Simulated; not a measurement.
# MgNi3Te4: further runs on a relaxed guess, part 2 of 4

The task, for MgNi3Te4: measure the bulk modulus from energies at several volumes.

DFT PBE, scalar-relativistic, plane waves, PAW.

**3. The cell scaled to 1.03 of its volume**

Input file input.yaml:

```yaml
crystal:
  lattice:
    - [-3.0340377515, 3.0340377515, 5.7864109019]
    - [3.0340377515, -3.0340377515, 5.7864109019]
    - [3.0340377515, 3.0340377515, -5.7864109019]
  atoms:
    - { symbol: Mg, position: [0.0, 0.0, 0.0] }
    - { symbol: Ni, position: [0.75, 0.25, 0.5] }
    - { symbol: Ni, position: [0.5, 0.5, 0.0] }
    - { symbol: Ni, position: [0.25, 0.75, 0.5] }
    - { symbol: Te, position: [0.4155820875, 0.4155820875, 0.5532088417] }
    - { symbol: Te, position: [0.1376267543, 0.5844179125, 0.0] }
    - { symbol: Te, position: [0.8623732457, 0.8623732457, 0.4467911583] }
    - { symbol: Te, position: [0.5844179125, 0.1376267543, 0.0] }
basis:
  ecutwfc: 420
kpoints:
  mp_grid: { grid: [10, 10, 10] }
hamiltonian:
  xc: pbe
scf:
  occupations: { method: gaussian, width: 0.1 }
output:
  forces: true
  stress: true
  eigenvalues: true
relax:
  adjacent_minimum: "off"
  f_tol: 0.01
  max_steps: 30
  cell: { stress_tol: 0.1, fix: [volume] }
```

Command:

```bash
> dft run input.yaml --threads 4 --pin off --max-ram 8192MiB --backend cpu --events-out ev --progress --plain --runs-dir out
```

Standard output:

```text
Warning: RAYON_NUM_THREADS=4 ignored (pool sized by the plan → 4); use --threads N
Engine: dft, aarch64-unknown-linux-gnu
Pseudopotentials: kind: paw
Pseudopotential: Mg, paw, valence charge 10, recommended cutoff 420 eV (normal), Mg.paw
Pseudopotential: Ni, paw, valence charge 18, recommended cutoff 420 eV (normal), Ni.paw
Pseudopotential: Te, paw, valence charge 16, recommended cutoff 420 eV (normal), Te.paw
Functional definition: PBE
  parameter kappa = 0.804
  parameter beta = 0.06672455060314922
  exchange = pbe_x(kappa = kappa, mu = beta*pi^2/3)
  correlation = pbe_c(beta = beta)
Crystal: 8 atoms, lattice volume = 213.065 Å³
Basis set: ecut = 420 eV, 4123 PW (Γ), exchange–correlation on 100×100×100 points (8 copies of the dense FFT grid, shifted against one another)
Bands: 77, of which v1, the nominal top of the filled ones, is band 64 counted from 1 (63 counted from 0)
Symmetry: 8 space group operations
Space group: I-42m (ITA 121), of the structure as read, at distance tolerance 6.0e-5 Å
k-points: 102 of 1000 (time reversal used)
Non-local potential: Mg, projectors of the file, l = 0: 3, l = 1: 2, l = 2: 1
Non-local potential: Ni, projectors of the file, l = 0: 3, l = 1: 2, l = 2: 3, l = 3: 1
Non-local potential: Te, projectors of the file, l = 0: 2, l = 1: 2, l = 2: 2, l = 3: 2
PAW form: soft (Blöchl's): semilocal exchange-correlation on the pseudo side does not see the compensation charge
PAW one-centre angular grid: Mg, 110 points (default); XC on 64 Gauss nodes
PAW one-centre angular grid: Ni, 590 points (default); XC on 64 Gauss nodes
PAW one-centre angular grid: Te, 590 points (default); XC on 64 Gauss nodes
Initial density: superposition of atomic densities (neutral atoms: chi_scale 0, normalization atom), corrected by the library's trained network
Initial wavefunctions: pseudopotential atomic-orbital guess
Functional: x = pbe(κ = 0.804, μ = 0.2195149727645171), c = pbe(β = 0.06672455060314922)
SCF iter   1: F=—  HF=-47364.294495 eV  |F-HF|=—  |Δ(HF+E_count)|=         —  Δρ=4.42e-3  dr2=3.21e-2  ethr=1.77e-3  ⟨swp⟩=6.1  Hψ=29503  notcnv=0  defer=215
preconditioner: auto → LDOS  [metal: Δε(μ)=0.004 eV  Ē_g=7.368 eV  σ=0.100 eV  W_gap=0.02  n_scr=60 (ndim 8)  ℏωp=19.0 eV  f_vac=0.099  D(μ)=8.13/eV (n_scr^D=68)  β→1.0]
SCF iter   2: F=—  HF=-47364.290516 eV  |F-HF|=—  |Δ(HF+E_count)|=   3.98e-3  Δρ=1.54e-3  dr2=2.92e-3  ethr=2.51e-5  ⟨swp⟩=2.0  Hψ=14587  notcnv=0  defer=310
SCF iter   3: F=—  HF=-47364.290342 eV  |F-HF|=—  |Δ(HF+E_count)|=   1.74e-4  Δρ=1.62e-3  dr2=4.30e-3  ethr=2.28e-6  ⟨swp⟩=2.0  Hψ=13919  notcnv=0  defer=310
SCF iter   4: F=—  HF=-47364.289773 eV  |F-HF|=—  |Δ(HF+E_count)|=   5.69e-4  Δρ=3.00e-4  dr2=1.89e-4  ethr=2.28e-6  ⟨swp⟩=3.0  Hψ=14045  notcnv=0  defer=310
SCF iter   5: F=—  HF=-47364.289779 eV  |F-HF|=—  |Δ(HF+E_count)|=   5.81e-6  Δρ=3.14e-4  dr2=1.39e-4  ethr=1.48e-7  ⟨swp⟩=2.0  Hψ=13001  notcnv=0  defer=310
SCF iter   6: F=—  HF=-47364.289762 eV  |F-HF|=—  |Δ(HF+E_count)|=   1.72e-5  Δρ=5.26e-5  dr2=4.89e-6  ethr=1.09e-7  ⟨swp⟩=2.0  Hψ=9007  notcnv=0  defer=310
SCF iter   7: F=—  HF=-47364.289723 eV  |F-HF|=—  |Δ(HF+E_count)|=   3.93e-5  Δρ=1.22e-5  dr2=3.09e-7  ethr=3.82e-9  ⟨swp⟩=1.3  Hψ=8912  notcnv=0  defer=310
SCF iter   8: F=—  HF=-47364.289723 eV  |F-HF|=—  |Δ(HF+E_count)|=   1.81e-7  Δρ=1.40e-5  dr2=3.41e-7  ethr=7.81e-11  ⟨swp⟩=11.6  Hψ=39664  notcnv=0
SCF iter   9: F=-47364.289723 eV  HF=-47364.289723 eV  |F-HF|=2.86e-8  |Δ(HF+E_count)|=   1.13e-8  Δρ=3.88e-6  dr2=2.93e-8  ethr=7.81e-11  ⟨swp⟩=3.0  Hψ=28688  notcnv=0
SCF 1 converged in 9 iterations: F = -47364.289723 eV  dr2 = 2.93e-8
relax step   1: F+E_penalty+E_count = -47364.28972284 eV  Δ(F+E_penalty+E_count) = +0.000e0 eV  max|allowed force component| = 1.759e-2 eV/Å  Δτ_max = 0.0000 Å  P = -1.609 GPa  Ω = 213.065 Å³  fix = [volume]  reactions: volume -1.609 GPa  (9 SCF iters, dr2 threshold 1.00e-7 eV, accepted)
Basis set: ecut = 420 eV, 4139 PW (Γ), exchange–correlation on 100×100×100 points (8 copies of the dense FFT grid, shifted against one another)
Initial density: handed on by an earlier stage of this run
Initial wavefunctions: those handed on with the density
iter 1 solved again at ethr=1.99e-7 eV; its pass at ethr=3.10e-3 eV (dr2=2.55e-4 eV) is discarded
SCF iter   1: F=—  HF=-47364.290348 eV  |F-HF|=—  |Δ(HF+E_count)|=         —  Δρ=3.95e-4  dr2=2.18e-4  ethr=1.99e-7  ⟨swp⟩=3.4  Hψ=35089  notcnv=0
preconditioner: auto → LDOS  [metal: Δε(μ)=0.008 eV  Ē_g=7.355 eV  σ=0.100 eV  W_gap=0.05  n_scr=60 (ndim 8)  ℏωp=19.0 eV  f_vac=0.098  D(μ)=8.13/eV (n_scr^D=68)  β→1.0]
SCF iter   2: F=—  HF=-47364.290325 eV  |F-HF|=—  |Δ(HF+E_count)|=   2.28e-5  Δρ=1.96e-4  dr2=6.66e-5  ethr=1.70e-7  ⟨swp⟩=2.1  Hψ=12769  notcnv=0
SCF iter   3: F=—  HF=-47364.290320 eV  |F-HF|=—  |Δ(HF+E_count)|=   5.38e-6  Δρ=5.63e-5  dr2=5.80e-6  ethr=5.20e-8  ⟨swp⟩=2.0  Hψ=12666  notcnv=0
SCF iter   4: F=—  HF=-47364.290285 eV  |F-HF|=—  |Δ(HF+E_count)|=   3.50e-5  Δρ=4.28e-5  dr2=3.17e-6  ethr=4.53e-9  ⟨swp⟩=2.0  Hψ=14115  notcnv=0
SCF iter   5: F=—  HF=-47364.290285 eV  |F-HF|=—  |Δ(HF+E_count)|=   2.96e-7  Δρ=9.64e-6  dr2=2.53e-7  ethr=2.48e-9  ⟨swp⟩=1.1  Hψ=7870  notcnv=0
SCF iter   6: F=—  HF=-47364.290285 eV  |F-HF|=—  |Δ(HF+E_count)|=   8.03e-9  Δρ=7.82e-6  dr2=9.44e-8  ethr=1.98e-10  ⟨swp⟩=2.5  Hψ=13811  notcnv=0
SCF iter   7: F=-47364.290285 eV  HF=-47364.290285 eV  |F-HF|=5.86e-9  |Δ(HF+E_count)|=   8.45e-9  Δρ=1.87e-6  dr2=7.07e-9  ethr=1.51e-11  ⟨swp⟩=3.8  Hψ=30682  notcnv=0
SCF 2 converged in 7 iterations: F = -47364.290285 eV  dr2 = 7.07e-9
relax step   2: F+E_penalty+E_count = -47364.29028452 eV  Δ(F+E_penalty+E_count) = -5.617e-4 eV  max|allowed force component| = 3.002e-3 eV/Å  Δτ_max = 0.0061 Å  P = -1.584 GPa  Ω = 213.065 Å³  fix = [volume]  reactions: volume -1.584 GPa  (7 SCF iters, dr2 threshold 1.93e-8 eV, accepted)
Initial wavefunctions: pseudopotential atomic-orbital guess (no wavefunctions were taken with the density)
iter 1 solved again at ethr=3.34e-7 eV; its pass at ethr=3.10e-3 eV (dr2=4.27e-4 eV) is discarded
SCF iter   1: F=—  HF=-47364.289854 eV  |F-HF|=—  |Δ(HF+E_count)|=         —  Δρ=9.24e-5  dr2=3.98e-7  ethr=3.34e-7  ⟨swp⟩=4.3  Hψ=51772  notcnv=0
eigensolver tolerance schedule: the retry pair's looser diagonalisation over-reported the residual by 1073.92 of it (diagonalisation noise at 0.13 of the residual, at the tolerance the schedule requests for it); recorded, not acted on — ethr = c·dr2/N_el stays at c = 1.0e-1
preconditioner: auto → LDOS  [metal: Δε(μ)=0.008 eV  Ē_g=7.353 eV  σ=0.100 eV  W_gap=0.05  n_scr=60 (ndim 8)  ℏωp=19.0 eV  f_vac=0.098  D(μ)=8.13/eV (n_scr^D=68)  β→1.0]
SCF iter   2: F=—  HF=-47364.290283 eV  |F-HF|=—  |Δ(HF+E_count)|=   4.28e-4  Δρ=2.70e-6  dr2=1.71e-8  ethr=3.11e-10  ⟨swp⟩=2.7  Hψ=16915  notcnv=0
SCF iter   3: F=—  HF=-47364.290283 eV  |F-HF|=—  |Δ(HF+E_count)|=   1.02e-9  Δρ=1.31e-6  dr2=2.48e-9  ethr=1.34e-11  ⟨swp⟩=2.0  Hψ=14119  notcnv=0
SCF iter   4: F=—  HF=-47364.290283 eV  |F-HF|=—  |Δ(HF+E_count)|=  8.29e-10  Δρ=9.35e-7  dr2=1.41e-9  ethr=1.94e-12  ⟨swp⟩=2.0  Hψ=14318  notcnv=0
SCF iter   5: F=-47364.290283 eV  HF=-47364.290283 eV  |F-HF|=1.75e-10  |Δ(HF+E_count)|=  4.37e-10  Δρ=3.11e-7  dr2=1.72e-10  ethr=1.00e-12  ⟨swp⟩=5.3  Hψ=32984  notcnv=0
SCF 3 converged in 5 iterations: F = -47364.290283 eV  dr2 = 1.72e-10
relax step   3: F+E_penalty+E_count = -47364.29028259 eV  Δ(F+E_penalty+E_count) = +1.936e-6 eV  max|allowed force component| = 3.006e-3 eV/Å  Δτ_max = 0.0000 Å  P = -1.585 GPa  Ω = 213.065 Å³  fix = [volume]  reactions: volume -1.585 GPa  stress off target by 4.51e-2 GPa on what of the cell is left free  SCF on the basis re-selected at this cell (its energy is not comparable with the rows above)  (5 SCF iters)
basis re-selected at this cell: Δ(F+E_penalty+E_count) = +1.936e-6 eV, ΔP = -0.000 GPa vs the last step (what re-selecting the basis moved, of the pressure what is left beyond the Pulay correction that the steps carried, after the strain that the cell walked since its last selection, with what the two solves' SCF thresholds leave and, on support functions, any second-order correction that the steps lacked; it is no measure of the basis error at this ecutwfc). This SCF's stress stands 4.51e-2 GPa from its target on what of the cell is left free (relax.cell.stress_tol is 1.00e-1 GPa) and its largest allowed force component is 3.01e-3 eV/Å (relax.f_tol is 1.00e-2 eV/Å): within both
SCF converged after 5 iterations
Free energy (F): -47364.290283 eV
Harris-Foulkes:  -47364.290283 eV  (|F-HF|=1.75e-10)
Internal energy: -47364.249627 eV  (E = F + TS)
E sigma→0 (E₀):  -47364.269955 eV
Entropy (-TS):   -0.040656 eV (-5.082 meV/atom)
Fermi energy:    8.183297 eV
--- Per-component energies (eV) ---
  E_band       = -2776.944726
  E_kinetic    = 1644.829713
  E_local      = -22753.150755  (includes V_loc(G=0)·N_el)
  E_nonlocal   = 780.830051
  E_hartree    = 10741.921442
  E_xc         = -774.880438
  E_vxc        = -774.590684  (∫ρ·V_xc dr)
  E_paw        = -23850.349563  (= ΣΔE_a)
  E_vpaw       = -3158.709238  (= ΣTr[D̂ρ^β])
  E_aug_tail   = 0.000757  (compensation charges beyond the density's cutoff)
  E_ewald      = -13153.450833
  E_smearing   = -0.040656  (= −TS)
  E_closure    = 0.000000  (closes the sum)
  Σ components = -47364.290283   (vs F -47364.290283, Δ=0.00e0)
--- Forces (eV/Å), atoms counted from 1 ---
  atom   1  Mg     0.00000000     0.00000000     0.00000000
  atom   2  Ni     0.00000000    -0.00000000     0.00000000
  atom   3  Ni     0.00000000     0.00000000    -0.00000000
  atom   4  Ni     0.00000000     0.00000000     0.00000000
  atom   5  Te    -0.00300624    -0.00300624    -0.00062339
  atom   6  Te     0.00300624    -0.00300624     0.00062339
  atom   7  Te     0.00300624     0.00300624    -0.00062339
  atom   8  Te    -0.00300624     0.00300624     0.00062339
  max |Σ_I F_I| component: 2.73e-17 eV/Å
--- Stress (GPa, compression-positive) ---
       -1.607047       0.000000       0.000000
        0.000000      -1.607047      -0.000000
       -0.000000      -0.000000      -1.539449
  P = ⅓ Tr σ = -1.5845 GPa (-15.845 kbar)
--- Band table (eV; the first three rows and the last of 102) ---
  k-point 0: bands = ["-94.6228", "-94.6095", "-94.6095", "-68.0032", "-55.1138", "-55.0761", "-55.0761", "-55.0760", "-55.0760", "-55.0046", "-55.0046", "-54.9300", "-54.9299", "-34.7628", "-34.7566", "-34.7566", "-28.5222", "-28.5219", "-28.5197", "-28.5197", "-28.5158", "-28.5143", "-28.5143", "-28.5142", "-28.5088", "-28.5088", "-28.5060", "-28.5060", "-28.4996", "-28.4989", "-28.4989", "-28.4989", "-28.4984", "-28.4978", "-28.4978", "-28.4977", "-3.8866", "-2.5600", "-2.5600", "-2.5234", "3.4365", "3.7435", "4.2018", "4.3599", "4.7825", "5.1525", "5.1525", "5.3801", "5.3801", "5.3866", "5.9648", "5.9648", "6.6597", "6.7228", "6.7329", "6.7934", "6.7934", "6.8195", "6.8637", "7.0694", "7.1835", "7.1835", "7.3557", "7.5511", "9.6219", "9.6219", "9.6280", "10.6721", "10.9721", "11.4060", "13.1956", "13.1956", "13.6086", "13.9157", "13.9157", "14.1911", "15.0540"]
  k-point 1: bands = ["-94.6228", "-94.6095", "-94.6095", "-68.0032", "-55.1138", "-55.0761", "-55.0760", "-55.0760", "-55.0760", "-55.0046", "-55.0046", "-54.9300", "-54.9299", "-34.7628", "-34.7566", "-34.7566", "-28.5222", "-28.5218", "-28.5197", "-28.5197", "-28.5158", "-28.5144", "-28.5143", "-28.5142", "-28.5088", "-28.5087", "-28.5061", "-28.5060", "-28.4996", "-28.4990", "-28.4989", "-28.4988", "-28.4984", "-28.4978", "-28.4978", "-28.4977", "-3.8392", "-2.6082", "-2.5936", "-2.5128", "3.4757", "3.7408", "4.1584", "4.3944", "4.7705", "5.1280", "5.1944", "5.3355", "5.3748", "5.4298", "5.8039", "5.9275", "6.6680", "6.7248", "6.7364", "6.8106", "6.8654", "6.8664", "6.9354", "7.0631", "7.1896", "7.1936", "7.4092", "7.6948", "9.1253", "9.4793", "9.5797", "11.0244", "11.1706", "11.7517", "13.0662", "13.2119", "13.7834", "13.8788", "13.9118", "14.0190", "14.4401"]
  k-point 2: bands = ["-94.6228", "-94.6095", "-94.6095", "-68.0032", "-55.1138", "-55.0761", "-55.0760", "-55.0760", "-55.0760", "-55.0046", "-55.0046", "-54.9300", "-54.9300", "-34.7628", "-34.7566", "-34.7566", "-28.5221", "-28.5216", "-28.5199", "-28.5199", "-28.5157", "-28.5146", "-28.5143", "-28.5140", "-28.5087", "-28.5086", "-28.5063", "-28.5062", "-28.4994", "-28.4990", "-28.4989", "-28.4986", "-28.4984", "-28.4980", "-28.4978", "-28.4978", "-3.7026", "-2.6990", "-2.6782", "-2.5294", "3.5265", "3.6674", "4.0292", "4.5676", "4.8664", "5.0043", "5.1661", "5.2692", "5.3584", "5.4150", "5.7122", "5.8650", "6.6523", "6.7107", "6.7719", "6.8478", "6.8757", "6.9025", "7.1765", "7.1810", "7.2402", "7.3538", "7.5340", "8.0573", "8.4670", "9.0407", "9.4486", "11.2430", "11.7500", "12.4904", "12.9974", "13.2430", "13.5698", "13.7238", "13.9077", "13.9579", "14.3064"]
  k-point 101: bands = ["-94.6228", "-94.6095", "-94.6095", "-68.0032", "-55.1138", "-55.0761", "-55.0761", "-55.0760", "-55.0760", "-55.0046", "-55.0046", "-54.9300", "-54.9299", "-34.7628", "-34.7566", "-34.7566", "-28.5233", "-28.5210", "-28.5196", "-28.5196", "-28.5170", "-28.5143", "-28.5143", "-28.5131", "-28.5096", "-28.5078", "-28.5060", "-28.5060", "-28.4995", "-28.4991", "-28.4991", "-28.4987", "-28.4985", "-28.4979", "-28.4976", "-28.4976", "-3.4852", "-3.0813", "-2.5733", "-2.5733", "3.3303", "3.3350", "4.3228", "4.6099", "5.1671", "5.1671", "5.4104", "5.4104", "5.4188", "5.9367", "6.1677", "6.1677", "6.6546", "6.7194", "6.7940", "6.8314", "6.8314", "6.8416", "6.9265", "6.9544", "7.5630", "7.7837", "7.8870", "7.8870", "8.0880", "8.4972", "8.4972", "11.1758", "11.2297", "11.2297", "11.6215", "12.0321", "12.1953", "12.7312", "12.8607", "15.4228", "15.4228"]
--- Relaxed structure (2 steps of the walk, 2 accepted, 1 SCFs on fresh bases) ---
  F+E_penalty+E_count = -47364.29028259 eV   max|allowed force component| = 3.006e-3 eV/Å   (the final SCF, on the basis selected at the relaxed cell)
  cell:  # Å, volume = 213.0646 Å³
    - [-3.030784503475308, 3.030784503475308, 5.798839850910483]
    - [3.030784503475308, -3.030784503475308, 5.798839850910483]
    - [3.030784503475308, 3.030784503475308, -5.798839850910483]
  atoms:
    - { symbol: Mg, position: [4.684260204064893e-21, 2.2551575334693596e-20, 1.7867315130628702e-20] }
    - { symbol: Ni, position: [0.75, 0.24999999999999994, 0.49999999999999994] }
    - { symbol: Ni, position: [0.49999999999999994, 0.49999999999999994, 1.7867315130628344e-20] }
    - { symbol: Ni, position: [0.24999999999999994, 0.75, 0.49999999999999994] }
    - { symbol: Te, position: [0.41645211955048345, 0.41645211955048345, 0.5544829758015604] }
    - { symbol: Te, position: [0.13803085625107692, 0.5835478804495164, 0.0] }
    - { symbol: Te, position: [0.861969143748923, 0.861969143748923, 0.4455170241984395] }
    - { symbol: Te, position: [0.5835478804495164, 0.13803085625107692, 0.0] }
```

Run time: 2.9 min. Hardware: 4 threads of Arm Neoverse V1, shared host; peak memory 1.5 GiB.

Step by step:

| step | energy from step 1 (eV/cell) | largest force component (eV/Å) | pressure (GPa) | volume (Å³) |
| --- | --- | --- | --- | --- |
| 1 | 0.0000 | 0.0176 | -1.61 | 213.06 |
| 2 | -0.0006 | 0.0030 | -1.58 | 213.06 |
| 3 | -0.0006 | 0.0030 | -1.58 | 213.06 |

Step 1 is the start. Step 3 repeats the geometry before it on a plane-wave basis chosen anew for that cell, so its energy need not be comparable with the rows above.

Lengths and angles in the start's conventional setting:

|  | before | after | change |
| --- | --- | --- | --- |
| a (Å) | 6.068 | 6.062 | -0.1 % |
| b (Å) | 6.068 | 6.062 | -0.1 % |
| c (Å) | 11.573 | 11.598 | +0.2 % |
| volume (Å³/atom) | 26.63 | 26.63 | 0.0 % |
| shortest distance (Å) | 2.502 | 2.501 | -0.1 % |
| space group (0.01 Å) | I-42m | I-42m | same |

The run keeps the 8 symmetry operations of the start, so it could not have lowered the symmetry.

**4. Point at V/V0 = 0.94**

Input file input.yaml:

```yaml
crystal:
  lattice:
    - [-2.9461057562, 2.9461057562, 5.6007371932]
    - [2.9461057562, -2.9461057562, 5.6007371932]
    - [2.9461057562, 2.9461057562, -5.6007371932]
  atoms:
    - { symbol: Mg, position: [0.0, 0.0, 0.0] }
    - { symbol: Ni, position: [0.75, 0.25, 0.5] }
    - { symbol: Ni, position: [0.5, 0.5, 0.0] }
    - { symbol: Ni, position: [0.25, 0.75, 0.5] }
    - { symbol: Te, position: [0.4146418093, 0.4146418093, 0.5518591073] }
    - { symbol: Te, position: [0.137217298, 0.5853581907, 0.0] }
    - { symbol: Te, position: [0.862782702, 0.862782702, 0.4481408927] }
    - { symbol: Te, position: [0.5853581907, 0.137217298, 0.0] }
basis:
  ecutwfc: 420
kpoints:
  mp_grid: { grid: [10, 10, 10] }
hamiltonian:
  xc: pbe
scf:
  occupations: { method: gaussian, width: 0.1 }
output:
  forces: true
  stress: true
  eigenvalues: true
relax:
  adjacent_minimum: "off"
  f_tol: 0.01
  max_steps: 30
  cell: { stress_tol: 0.1, fix: [volume] }
```

Command:

```bash
> dft run input.yaml --threads 4 --pin off --max-ram 8192MiB --backend cpu --events-out ev --progress --plain --runs-dir out
```

Standard output, shortened:

```text
[...]
relax step   6: F+E_penalty+E_count = -47364.17485048 eV  Δ(F+E_penalty+E_count) = +2.256e-5 eV  max|allowed force component| = 6.316e-4 eV/Å  Δτ_max = 0.0000 Å  P = +3.982 GPa  Ω = 194.447 Å³  fix = [volume]  reactions: volume +3.982 GPa  stress off target by 4.44e-3 GPa on what of the [...]
SCF converged after 7 iterations
Free energy (F): -47364.174850 eV
[...]
E sigma→0 (E₀):  -47364.157290 eV
[...]
    - { symbol: Ni, position: [0.4999999999999999, 0.4999999999999999, -2.7025878780606783e-20] }
    - { symbol: Ni, position: [0.24999999999999992, 0.75, 0.5000000000000001] }
    - { symbol: Te, position: [0.414493360992378, 0.414493360992378, 0.5508710319086693] }
    - { symbol: Te, position: [0.1363776709162912, 0.5855066390076219, 0.0] }
    - { symbol: Te, position: [0.8636223290837086, 0.8636223290837086, 0.4491289680913308] }
    - { symbol: Te, position: [0.5855066390076219, 0.1363776709162912, 0.0] }
```

It took 5.4 min on 4 threads of Arm Neoverse V1, shared host; peak memory 1.4 GiB.

**5. The cell scaled to 1.06 of its volume**

Input file input.yaml:

```yaml
crystal:
  lattice:
    - [-3.05992845, 3.05992845, 5.8546013471]
    - [3.05992845, -3.05992845, 5.8546013471]
    - [3.05992845, 3.05992845, -5.8546013471]
  atoms:
    - { symbol: Mg, position: [0.0, 0.0, 0.0] }
    - { symbol: Ni, position: [0.75, 0.25, 0.5] }
    - { symbol: Ni, position: [0.5, 0.5, 0.0] }
    - { symbol: Ni, position: [0.25, 0.75, 0.5] }
    - { symbol: Te, position: [0.4164521196, 0.4164521196, 0.5544829758] }
    - { symbol: Te, position: [0.1380308563, 0.5835478804, 0.0] }
    - { symbol: Te, position: [0.8619691437, 0.8619691437, 0.4455170242] }
    - { symbol: Te, position: [0.5835478804, 0.1380308563, 0.0] }
basis:
  ecutwfc: 420
kpoints:
  mp_grid: { grid: [10, 10, 10] }
hamiltonian:
  xc: pbe
scf:
  occupations: { method: gaussian, width: 0.1 }
output:
  forces: true
  stress: true
  eigenvalues: true
relax:
  adjacent_minimum: "off"
  f_tol: 0.01
  max_steps: 30
  cell: { stress_tol: 0.1, fix: [volume] }
```

Command:

```bash
> dft run input.yaml --threads 4 --pin off --max-ram 8192MiB --backend cpu --events-out ev --progress --plain --runs-dir out
```

Standard output, shortened:

```text
[...]
relax step   3: F+E_penalty+E_count = -47364.20258530 eV  Δ(F+E_penalty+E_count) = +7.693e-6 eV  max|allowed force component| = 2.996e-3 eV/Å  Δτ_max = 0.0000 Å  P = -2.918 GPa  Ω = 219.270 Å³  fix = [volume]  reactions: volume -2.918 GPa  stress off target by 6.02e-2 GPa on what of the [...]
SCF converged after 5 iterations
Free energy (F): -47364.202585 eV
[...]
E sigma→0 (E₀):  -47364.181506 eV
[...]
    - { symbol: Ni, position: [0.75, 0.25000000000000006, 0.5] }
    - { symbol: Ni, position: [0.5, 0.5, 1.7716136017583313e-20] }
    - { symbol: Ni, position: [0.25000000000000006, 0.75, 0.5] }
    - { symbol: Te, position: [0.41710884959406386, 0.41710884959406386, 0.5554853454598411] }
    - { symbol: Te, position: [0.1383764958657771, 0.5828911504059362, 0.0] }
    - { symbol: Te, position: [0.8616235041342228, 0.8616235041342228, 0.44451465454015915] }
    - { symbol: Te, position: [0.5828911504059362, 0.1383764958657771, 0.0] }
```

Wall time 3 min (4 threads of Arm Neoverse V1, shared host); peak memory 1.5 GiB.

(Part 2 of 4 ends here.)
